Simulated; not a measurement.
# Na2CO3: one candidate structure, part 4 of 4

Aim: relax Na2CO3 from this start, structure listed in a database for this formula (P6_3/mmc, No. 194), and see where it ends.

DFT PBE, scalar-relativistic, plane waves, PAW. Earlier steps stand in the parts before.

## Step 6: Variant: occupations.method tetrahedron, n_extra_bands 4, width left out

File input.yaml:

```yaml
crystal:
  lattice:
    - [5.2758179778, 0.0, 0.0]
    - [-2.6379089889, 4.5689923945, 0.0]
    - [0.0, 0.0, 6.3521210462]
  atoms:
    - { symbol: Na, position: [0.3333333333, 0.6666666667, 0.25] }
    - { symbol: Na, position: [0.6666666667, 0.3333333333, 0.75] }
    - { symbol: Na, position: [0.0, 0.0, 0.5] }
    - { symbol: Na, position: [0.0, 0.0, 0.0] }
    - { symbol: C, position: [0.6666666667, 0.3333333333, 0.25] }
    - { symbol: C, position: [0.3333333333, 0.6666666667, 0.75] }
    - { symbol: O, position: [0.8085414631, 0.6170829263, 0.25] }
    - { symbol: O, position: [0.1914585369, 0.3829170737, 0.75] }
    - { symbol: O, position: [0.1914585369, 0.8085414631, 0.75] }
    - { symbol: O, position: [0.3829170737, 0.1914585369, 0.25] }
    - { symbol: O, position: [0.8085414631, 0.1914585369, 0.25] }
    - { symbol: O, position: [0.6170829263, 0.8085414631, 0.75] }
basis:
  ecutwfc: 420
kpoints:
  mp_grid: { grid: [6, 6, 4] }
hamiltonian:
  xc: pbe
scf:
  occupations: { method: tetrahedron }
  n_extra_bands: 4
output:
  forces: true
  eigenvalues: true
  stress: true
relax:
  adjacent_minimum: "off"
  f_tol: 0.01
  max_steps: 80
  cell: { stress_tol: 0.05 }
```

Started as:

```sh
dft run input.yaml --threads 1 --pin off --max-ram 2560MiB --backend cpu --events-out ev --progress --plain --runs-dir out
```

Output:

```text
Warning: relax: with tetrahedron occupations the Hellmann–Feynman forces and the energy need not agree along the walk (scf.occupations.method in the input reference, under Limitations); prefer a smearing scheme for the relaxation and re-run the relaxed geometry with tetrahedron occupations for the final energies/DOS
Warning: output.forces, output.stress, relax.cell or npt_langevin: where a Kohn–Sham band that disperses or a degenerate level is filled in part under the method tetrahedron, the forces or the stress that this run publishes need not agree with its energy (scf.occupations.method in the input reference, under Limitations); prefer a smearing scheme for the forces or the stress
Warning: RAYON_NUM_THREADS=1 ignored (pool sized by the plan → 1); use --threads N
scf.n_extra_bands = 4 over 40 filled bands (N_el = 80.0): the run solves 44 bands
Engine: dft, aarch64-unknown-linux-gnu
Pseudopotentials: kind: paw
Pseudopotential: Na, paw, valence charge 9, recommended cutoff 420 eV (normal), Na.paw
Pseudopotential: C, paw, valence charge 4, recommended cutoff 420 eV (normal), C.paw
Pseudopotential: O, paw, valence charge 6, recommended cutoff 420 eV (normal), O.paw
Functional definition: PBE
  parameter kappa = 0.804
  parameter beta = 0.06672455060314922
  exchange = pbe_x(kappa = kappa, mu = beta*pi^2/3)
  correlation = pbe_c(beta = beta)
Crystal: 12 atoms, lattice volume = 153.119 Å³
Basis set: ecut = 420 eV, 3015 PW (Γ), exchange–correlation on 72×72×90 points (8 copies of the dense FFT grid, shifted against one another)
Bands: 44, of which v1, the nominal top of the filled ones, is band 40 counted from 1 (39 counted from 0)
Symmetry: 24 space group operations
Space group: P63/mmc (ITA 194), of the structure as read, at distance tolerance 5.3e-5 Å
k-points: 21 of 144
Non-local potential: Na, projectors of the file, l = 0: 3, l = 1: 2, l = 2: 1
Non-local potential: C, projectors of the file, l = 0: 2, l = 1: 2, l = 2: 1
Non-local potential: O, projectors of the file, l = 0: 2, l = 1: 2, l = 2: 1
PAW form: soft (Blöchl's): semilocal exchange-correlation on the pseudo side does not see the compensation charge
PAW one-centre angular grid: Na, 110 points (default); XC on 64 Gauss nodes
PAW one-centre angular grid: C, 110 points (default); XC on 64 Gauss nodes
PAW one-centre angular grid: O, 110 points (default); XC on 64 Gauss nodes
Initial density: superposition of atomic densities (neutral atoms: chi_scale 0, normalization atom), corrected by the library's trained network
Initial wavefunctions: pseudopotential atomic-orbital guess
Functional: x = pbe(κ = 0.804, μ = 0.2195149727645171), c = pbe(β = 0.06672455060314922)
SCF iter   1: F=—  HF=-9857.952449 eV  |F-HF|=—  |Δ(HF+E_count)|=         —  Δρ=1.17e-3  dr2=1.01e-3  ethr=1.77e-3  ⟨swp⟩=7.1  Hψ=3928  notcnv=0
preconditioner: auto → Resta (q_TF=auto, 2.449 Å⁻¹)  ε∞=3.0  [insulator: Δε(μ)=3.197 eV  Ē_g=17.956 eV  n_scr=40 (ndim 8)  ℏωp=25.5 eV  f_vac=0.168  ε∞_Penn≈3.0]
SCF iter   2: F=—  HF=-9857.952257 eV  |F-HF|=—  |Δ(HF+E_count)|=   1.92e-4  Δρ=6.04e-4  dr2=2.55e-4  ethr=1.26e-6  ⟨swp⟩=3.0  Hψ=2184  notcnv=0
SCF iter   3: F=—  HF=-9857.953129 eV  |F-HF|=—  |Δ(HF+E_count)|=   8.72e-4  Δρ=1.64e-4  dr2=3.84e-5  ethr=3.19e-7  ⟨swp⟩=2.2  Hψ=1768  notcnv=0
SCF iter   4: F=—  HF=-9857.953165 eV  |F-HF|=—  |Δ(HF+E_count)|=   3.56e-5  Δρ=4.51e-5  dr2=3.52e-6  ethr=4.80e-8  ⟨swp⟩=2.2  Hψ=1853  notcnv=0
SCF iter   5: F=—  HF=-9857.953164 eV  |F-HF|=—  |Δ(HF+E_count)|=   6.16e-7  Δρ=2.12e-5  dr2=4.41e-7  ethr=4.40e-9  ⟨swp⟩=3.0  Hψ=1695  notcnv=0
SCF iter   6: F=—  HF=-9857.953165 eV  |F-HF|=—  |Δ(HF+E_count)|=   6.01e-7  Δρ=1.13e-5  dr2=1.48e-7  ethr=5.52e-10  ⟨swp⟩=2.6  Hψ=1657  notcnv=0
SCF iter   7: F=—  HF=-9857.953165 eV  |F-HF|=—  |Δ(HF+E_count)|=   2.50e-8  Δρ=2.56e-6  dr2=6.21e-9  ethr=1.85e-10  ⟨swp⟩=2.0  Hψ=1638  notcnv=0
SCF iter   8: F=—  HF=-9857.953165 eV  |F-HF|=—  |Δ(HF+E_count)|=   7.97e-9  Δρ=3.64e-7  dr2=1.25e-10  ethr=7.76e-12  ⟨swp⟩=2.8  Hψ=1830  notcnv=0
SCF iter   9: F=-9857.953165 eV  HF=-9857.953165 eV  |F-HF|=0.00e0  |Δ(HF+E_count)|=  6.73e-11  Δρ=6.91e-8  dr2=5.37e-12  ethr=1.00e-12  ⟨swp⟩=4.0  Hψ=3044  notcnv=0
SCF 1 converged in 9 iterations: F = -9857.953165 eV  dr2 = 5.37e-12
relax step   1: F+E_penalty+E_count = -9857.95316479 eV  Δ(F+E_penalty+E_count) = +0.000e0 eV  max|allowed force component| = 1.264e-3 eV/Å  Δτ_max = 0.0000 Å  P = +0.005 GPa  Ω = 153.119 Å³  (9 SCF iters, accepted)
Initial density: handed on by an earlier stage of this run
Initial wavefunctions: pseudopotential atomic-orbital guess (no wavefunctions were taken with the density)
iter 1 solved again at ethr=2.85e-8 eV; its pass at ethr=3.10e-3 eV (dr2=2.28e-5 eV) is discarded
SCF iter   1: F=—  HF=-9857.953149 eV  |F-HF|=—  |Δ(HF+E_count)|=         —  Δρ=1.82e-6  dr2=2.72e-9  ethr=2.85e-8  ⟨swp⟩=3.8  Hψ=6943  notcnv=0
preconditioner: auto → Resta (q_TF=auto, 2.449 Å⁻¹)  ε∞=3.0  [insulator: Δε(μ)=3.187 eV  Ē_g=17.960 eV  n_scr=40 (ndim 8)  ℏωp=25.5 eV  f_vac=0.171  ε∞_Penn≈3.0]
SCF iter   2: F=—  HF=-9857.953165 eV  |F-HF|=—  |Δ(HF+E_count)|=   1.59e-5  Δρ=1.49e-6  dr2=2.23e-9  ethr=3.40e-12  ⟨swp⟩=4.2  Hψ=2997  notcnv=0
SCF iter   3: F=—  HF=-9857.953165 eV  |F-HF|=—  |Δ(HF+E_count)|=  1.27e-11  Δρ=7.29e-7  dr2=4.75e-10  ethr=2.79e-12  ⟨swp⟩=2.0  Hψ=1385  notcnv=0
SCF iter   4: F=—  HF=-9857.953165 eV  |F-HF|=—  |Δ(HF+E_count)|=  1.78e-10  Δρ=3.93e-7  dr2=1.23e-10  ethr=1.00e-12  ⟨swp⟩=3.0  Hψ=1566  notcnv=0
SCF iter   5: F=-9857.953165 eV  HF=-9857.953165 eV  |F-HF|=6.37e-11  |Δ(HF+E_count)|=  1.24e-10  Δρ=2.49e-7  dr2=4.93e-11  ethr=1.00e-12  ⟨swp⟩=4.0  Hψ=2825  notcnv=0
SCF 2 converged in 5 iterations: F = -9857.953165 eV  dr2 = 4.93e-11
relax step   2: F+E_penalty+E_count = -9857.95316479 eV  Δ(F+E_penalty+E_count) = +3.456e-11 eV  max|allowed force component| = 1.267e-3 eV/Å  Δτ_max = 0.0000 Å  P = +0.005 GPa  Ω = 153.119 Å³  stress off target by 2.33e-2 GPa  SCF on the basis re-selected at this cell (its energy is not comparable with the rows above)  (5 SCF iters)
basis re-selected at this cell: Δ(F+E_penalty+E_count) = +3.456e-11 eV, ΔP = -0.000 GPa vs the last step (what re-selecting the basis moved, of the pressure what is left beyond the Pulay correction that the steps carried, after the strain that the cell walked since its last selection, with what the two solves' SCF thresholds leave and, on support functions, any second-order correction that the steps lacked; it is no measure of the basis error at this ecutwfc). This SCF's stress stands 2.33e-2 GPa from its target on what of the cell is left free (relax.cell.stress_tol is 5.00e-2 GPa) and its largest allowed force component is 1.27e-3 eV/Å (relax.f_tol is 1.00e-2 eV/Å): within both
SCF converged after 5 iterations
Stability not checked: this state was not tested for a lower state beside it, because cold or Methfessel-Paxton smearing, or corrected tetrahedra, fill the levels in a way that the test cannot read (fill_not_monotonic; see scf.lower_state_search)
Free energy (F): -9857.953165 eV
Harris-Foulkes:  -9857.953165 eV  (|F-HF|=6.37e-11)
Internal energy: -9857.953165 eV  (E = F + TS)
E sigma→0 (E₀):  -9857.953165 eV
Fermi energy:    3.340231 eV
--- Per-component energies (eV) ---
  E_band       = -1039.162112
  E_kinetic    = 1721.531981
  E_local      = -7745.802536  (includes V_loc(G=0)·N_el)
  E_nonlocal   = 803.278327
  E_hartree    = 2727.797643
  E_xc         = -695.551552
  E_vxc        = -885.055360  (∫ρ·V_xc dr)
  E_paw        = -2201.166039  (= ΣΔE_a)
  E_vpaw       = -388.724634  (= ΣTr[D̂ρ^β])
  E_aug_tail   = 0.014949  (compensation charges beyond the density's cutoff)
  E_ewald      = -4468.055939
  E_smearing   = -0.000000  (= −TS)
  E_closure    = -0.000000  (closes the sum)
  Σ components = -9857.953165   (vs F -9857.953165, Δ=0.00e0)
--- Forces (eV/Å), atoms counted from 1 ---
  atom   1  Na    -0.00000000    -0.00000000     0.00000000
  atom   2  Na     0.00000000     0.00000000     0.00000000
  atom   3  Na     0.00000000     0.00000000     0.00000000
  atom   4  Na     0.00000000     0.00000000    -0.00000000
  atom   5  C     -0.00000000    -0.00000000     0.00000000
  atom   6  C     -0.00000000     0.00000000     0.00000000
  atom   7  O      0.00000000    -0.00126681     0.00000000
  atom   8  O      0.00000000     0.00126681     0.00000000
  atom   9  O      0.00109709    -0.00063341     0.00000000
  atom  10  O      0.00109709     0.00063341     0.00000000
  atom  11  O     -0.00109709     0.00063341     0.00000000
  atom  12  O     -0.00109709    -0.00063341     0.00000000
  max |Σ_I F_I| component: 5.55e-17 eV/Å
--- Stress (GPa, compression-positive) ---
       -0.004283       0.000000       0.000000
       -0.000000      -0.004283       0.000000
        0.000000       0.000000       0.023278
  P = ⅓ Tr σ = 0.0049 GPa (0.049 kbar)
--- Band table (eV; the first three rows and the last of 21) ---
  k-point 0: bands = ["-47.4496", "-47.4495", "-46.3248", "-46.3186", "-19.4433", "-19.4387", "-19.3273", "-19.3273", "-19.3254", "-19.3254", "-18.6647", "-18.5034", "-18.2962", "-18.2962", "-18.2533", "-18.2533", "-18.1908", "-18.0727", "-15.2692", "-15.2692", "-15.2381", "-15.2381", "-4.9739", "-4.6885", "-2.9615", "-2.6469", "-2.6469", "-2.6160", "-2.6160", "-2.2584", "1.3245", "1.3245", "1.4788", "1.4788", "1.5653", "1.5653", "1.6412", "1.6412", "3.2438", "3.3402", "6.5270", "7.9983", "8.6957", "10.2010"]
  k-point 1: bands = ["-47.4496", "-47.4495", "-46.3239", "-46.3195", "-19.4439", "-19.4406", "-19.3270", "-19.3270", "-19.3257", "-19.3257", "-18.6431", "-18.5305", "-18.2900", "-18.2900", "-18.2596", "-18.2596", "-18.1686", "-18.0865", "-15.2646", "-15.2646", "-15.2426", "-15.2426", "-4.9383", "-4.7386", "-2.8615", "-2.6434", "-2.6434", "-2.6217", "-2.6217", "-2.3685", "1.2942", "1.2942", "1.4420", "1.4420", "1.5753", "1.5753", "1.7126", "1.7126", "3.2579", "3.3260", "6.8987", "7.9823", "8.6078", "9.5966"]
  k-point 2: bands = ["-47.4495", "-47.4495", "-46.3217", "-46.3217", "-19.4435", "-19.4435", "-19.3263", "-19.3263", "-19.3263", "-19.3263", "-18.5892", "-18.5892", "-18.2749", "-18.2749", "-18.2749", "-18.2749", "-18.1237", "-18.1237", "-15.2535", "-15.2535", "-15.2535", "-15.2535", "-4.8453", "-4.8453", "-2.6334", "-2.6334", "-2.6334", "-2.6334", "-2.6206", "-2.6206", "1.3243", "1.3243", "1.3243", "1.3243", "1.6953", "1.6953", "1.6953", "1.6953", "3.2923", "3.2923", "7.7245", "7.7245", "8.6232", "8.6232"]
  k-point 20: bands = ["-47.4495", "-47.4495", "-46.3217", "-46.3217", "-19.4453", "-19.4453", "-19.3621", "-19.3621", "-19.3334", "-19.3334", "-18.5059", "-18.5059", "-18.2768", "-18.2768", "-18.2667", "-18.2667", "-18.1405", "-18.1405", "-15.3175", "-15.3175", "-15.2642", "-15.2642", "-4.1411", "-4.1411", "-3.0870", "-3.0870", "-2.5792", "-2.5792", "-2.3411", "-2.3411", "0.7775", "0.7775", "1.1315", "1.1315", "1.5017", "1.5017", "1.5167", "1.5167", "2.7498", "2.7498", "8.8170", "8.8170", "9.4519", "9.4519"]
--- Relaxed structure (1 steps of the walk, 1 accepted, 1 SCFs on fresh bases) ---
  F+E_penalty+E_count = -9857.95316479 eV   max|allowed force component| = 1.267e-3 eV/Å   (the final SCF, on the basis selected at the relaxed cell)
  cell:  # Å, volume = 153.1190 Å³
    - [5.275817977789928, 0.0, 0.0]
    - [-2.637908988894964, 4.568992394508723, 0.0]
    - [0.0, 0.0, 6.3521210462]
  atoms:
    - { symbol: Na, position: [0.33333333333333337, 0.6666666666666667, 0.24999999999999997] }
    - { symbol: Na, position: [0.6666666666666666, 0.33333333333333337, 0.7499999999999999] }
    - { symbol: Na, position: [0.0, 0.0, 0.49999999999999994] }
    - { symbol: Na, position: [0.0, 0.0, 0.0] }
    - { symbol: C, position: [0.6666666666666666, 0.33333333333333337, 0.24999999999999997] }
    - { symbol: C, position: [0.33333333333333337, 0.6666666666666667, 0.7499999999999999] }
    - { symbol: O, position: [0.8085414631333332, 0.6170829262666667, 0.24999999999999997] }
    - { symbol: O, position: [0.19145853686666667, 0.38291707373333334, 0.7499999999999999] }
    - { symbol: O, position: [0.19145853686666675, 0.8085414631333334, 0.7499999999999999] }
    - { symbol: O, position: [0.38291707373333334, 0.19145853686666667, 0.24999999999999997] }
    - { symbol: O, position: [0.8085414631333332, 0.19145853686666667, 0.24999999999999997] }
    - { symbol: O, position: [0.6170829262666666, 0.8085414631333334, 0.7499999999999999] }
```

It took 20 s on 1 thread of Arm Neoverse V1, shared host; peak memory 0.42 GiB.

| run | ending | energy change | pressure (GPa) | gap (eV) | force (eV/Å) | cycles | time |
| --- | --- | --- | --- | --- | --- | --- | --- |
| step 5 | converged | 0 | 0.0 | 3.19 | 0.00 | - | 24 s |
| variant | converged | 0.0 meV/atom (σ→0) | 0.0 | 3.19 | 0.00 | 14 | 20 s |

The changed input (smearing and band count) leaves the energy the same to the digits printed.

## Step 7: Results

The summary covers parts 1 to 4. Changes of volume or cell count from the first structure of part 1.

Formation energies count from the elements, computed with the same settings in runs not shown here.

```
                          quantity                                                                       value
                              cell  a = 5.276 Å, b = 5.276 Å, c = 6.352 Å, α = 90.00°, β = 90.00°, γ = 120.00°
                       space group                                                          P6_3/mmc (No. 194)
                            volume                                                               12.76 Å³/atom
                   gap on the mesh                                                                     3.19 eV
formation energy from the elements                                                              -1.716 eV/atom
```

**Reading.** The space group stayed P6_3/mmc, and from the first guess the volume went from 11.90 to 12.76 Å³/atom. With -1.72 eV/atom it lies under the elements, which doesn't yet make it stable against other compounds of them.

These are semilocal Kohn-Sham gaps, which aren't the measured quantity. Such gaps usually fall short of the measured ones.
